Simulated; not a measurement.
# IF (iodine monofluoride), step by step

We compute the energy (singlet IF, RPBE/def2-TZVP), then the energy (doublet I, URPBE/def2-TZVP), then a single-point energy (doublet I, URPBE/def2-TZVP), then the energy (doublet F, URPBE/def2-TZVP), then the energy (doublet F, URPBE/def2-TZVP) of FI and its partners. 

The calculation is run with an electronic-structure code.

**What was measured.**

NIST-JANAF tables quotes, for the gas at 298.15 K: atomisation enthalpy 280.89 kJ/mol.

The runs below are set against these values where they give the same quantity.

## (1) Starting point

IF has 2 atoms, charge 0, and is taken as a singlet. SMILES: `FI`. Geometry: the measured bond length.

Bond lengths: F1–I2 1.910 Å.

## (2) A single-point energy at RPBE/def2-TZVP (core potential) (run 1)

The input, input.yaml:

```yaml
basis:
  gaussian:
    orbitals: def2-TZVP
crystal:
  periodic: [false, false, false]
  atoms:
    - {symbol: F, position_ang: [0.000000, 0.000000, 0.000000]}
    - {symbol: I, position_ang: [0.000000, 0.000000, 1.909759]}
hamiltonian:
  xc: {name: RPBE}
```

The run is started by

```sh
$ dft run input.yaml --threads 1 --pin off --max-ram 2610MiB --events-out events.jsonl --progress --plain --runs-dir runs
```

What it wrote:

```text
Warning: RAYON_NUM_THREADS=1 ignored (pool sized by the plan → 1); use --threads N
Functional definition: RPBE
  name "RPBE"
  parameter kappa = 0.804
  parameter beta = 0.06672455060314922
  exchange = rpbe_x(kappa = kappa, mu = beta*pi^2/3)
  correlation = pbe_c(beta = beta)
523 factors; their error is unknown
mean field evaluation 1: about -10817.5965 eV, gradient 3.5e1 eV
mean field evaluation 2: about -10799.9156 eV, gradient 1.1e2 eV
mean field evaluation 4: about -10819.4055 eV, gradient 4.4e0 eV
mean field evaluation 8: about -10819.4209 eV, gradient 2.2e-1 eV
mean field evaluation 16: about -10819.4209 eV, gradient 2.1e-5 eV
mean field -10819.42092179 eV, -397.6063852090 hartree, gradient 2.1e-5 eV, S^2 0.000000; 0 other end points of the search recorded, 0 dependent functions left out
reference -10819.42094505 eV, -397.6063860635 hartree; 17, 17 occupied and 64, 64 virtual orbitals, 523 factors
Total energy: -10819.42094505 eV, -397.6063860635 hartree
```

Wall time 0.42 s (1 thread of AMD EPYC 9R45 (Zen 5), shared host).

## (3) The I atom: a single-point energy at URPBE/def2-TZVP (core potential) (run 2)

The input, input.yaml:

```yaml
crystal:
  periodic: [false, false, false]
  atoms:
    - {symbol: I, position_ang: [0.000000, 0.000000, 1.909759]}
basis:
  gaussian:
    orbitals: def2-TZVP
magnetization:
  spin_polarized: true
  initial_magnetization: 1
hamiltonian:
  xc: {name: RPBE}
```

Run the same way, it converges to -297.73947 Eh (log not shown).

## (4) I among ghost functions: the energy at URPBE/def2-TZVP (core potential, with ghost functions) (run 3)

The input, job.yaml:

```yaml
crystal:
  periodic: [false, false, false]
  atoms:
    - {symbol: I, position_ang: [0.000000, 0.000000, 1.909759]}
basis:
  gaussian:
    orbitals: def2-TZVP
    ghost_atoms: [{symbol: F, position_ang: [0.000000, 0.000000, 0.000000]}]
magnetization: {spin_polarized: true, initial_magnetization: 1}
hamiltonian: {xc: {name: RPBE}}
```

Run the same way, it converges to -297.73960 Eh (log not shown).

## (5) The F atom: the energy at URPBE/def2-TZVP (run 4)

The input, molecule.yaml:

```yaml
basis:
  gaussian:
    orbitals: def2-TZVP
crystal:
  periodic: [false, false, false]
  atoms:
    - {symbol: F, position_ang: [0.000000, 0.000000, 0.000000]}
magnetization:
  spin_polarized: true
  initial_magnetization: 1
hamiltonian:
  xc: {name: RPBE}
```

The run is started by

```sh
$ dft run molecule.yaml --threads 1 --pin off --max-ram 2610MiB --events-out events.jsonl --progress --plain --runs-dir runs
```

What it wrote:

```text
Warning: RAYON_NUM_THREADS=1 ignored (pool sized by the plan → 1); use --threads N
Functional definition: RPBE
  name "RPBE"
  parameter kappa = 0.804
  parameter beta = 0.06672455060314922
  exchange = rpbe_x(kappa = kappa, mu = beta*pi^2/3)
  correlation = pbe_c(beta = beta)
156 factors; their error is unknown
mean field evaluation 1: about -2714.3686 eV, gradient 7.9e0 eV
mean field evaluation 2: about -2714.4188 eV, gradient 5.7e0 eV
mean field evaluation 4: about -2714.5010 eV, gradient 2.6e-2 eV
mean field evaluation 8: about -2714.5000 eV, gradient 4.9e-4 eV
mean field evaluation 16: about -2714.5000 eV, gradient 1.0e-2 eV
mean field -2714.50002466 eV, -99.7560359520 hartree, gradient 3.5e-5 eV, S^2 0.751392; 2 other end points of the search recorded, 0 dependent functions left out
reference -2714.50003260 eV, -99.7560362438 hartree; 5, 4 occupied and 26, 27 virtual orbitals, 156 factors
Total energy: -2714.50003260 eV, -99.7560362438 hartree
```

Run time: 0.2 s. Hardware: 1 thread of AMD EPYC 9R45 (Zen 5), shared host.

## (6) F among ghost functions: the energy at URPBE/def2-TZVP (with ghost functions) (run 5)

The input, job.yaml:

```yaml
crystal:
  periodic: [false, false, false]
  atoms:
    - symbol: F
      position_ang: [0.000000, 0.000000, 0.000000]
basis:
  gaussian:
    orbitals: def2-TZVP
    ghost_atoms: [{symbol: I, position_ang: [0.000000, 0.000000, 1.909759]}]
magnetization:
  spin_polarized: true
  initial_magnetization: 1
hamiltonian:
  xc: {name: RPBE}
```

Run the same way, it converges to -99.75679 Eh (log not shown).

## (7) Outcome

| quantity | value |
| --- | --- |
| run 1, RPBE/def2-TZVP: total energy | -397.60639 Eh |
| I atom: total energy | -297.73947 Eh |
| I atom: ⟨S²⟩ | 0.753 |
| I among ghost functions: total energy | -297.73960 Eh |
| I among ghost functions: ⟨S²⟩ | 0.753 |
| F atom: total energy | -99.75604 Eh |
| F atom: ⟨S²⟩ | 0.751 |
| F among ghost functions: total energy | -99.75679 Eh |
| F among ghost functions: ⟨S²⟩ | 0.751 |
| electronic atomisation energy | 3.017 eV |
| interaction energy of the rigid parts I and F (parts in their own basis; closest atoms 1.91 Å apart) | -3.017 eV |
| interaction energy of the rigid parts I and F (parts in the whole basis, counterpoise; closest atoms 1.91 Å apart) | -2.993 eV |

Taking the molecule apart into free atoms costs 3.02 eV (291 kJ/mol), before zero-point energy and without spin-orbit coupling. With the thermal term of HF/3-21G and the atoms' spin-orbit lowering this is an atomisation enthalpy of 259 kJ/mol at 298 K; the measured one is 281 kJ/mol (NIST-JANAF tables), an error of -22 kJ/mol. The interaction energy of the rigid parts I and F (parts in their own basis; closest atoms 1.91 Å apart) is −3.02 eV (−291 kJ/mol): the parts attract. Without counterpoise this holds the superposition error of the basis. The interaction energy of the rigid parts I and F (parts in the whole basis, counterpoise; closest atoms 1.91 Å apart) is −2.99 eV (−289 kJ/mol): the parts attract. The basis-set superposition error is 2.3 kJ/mol.
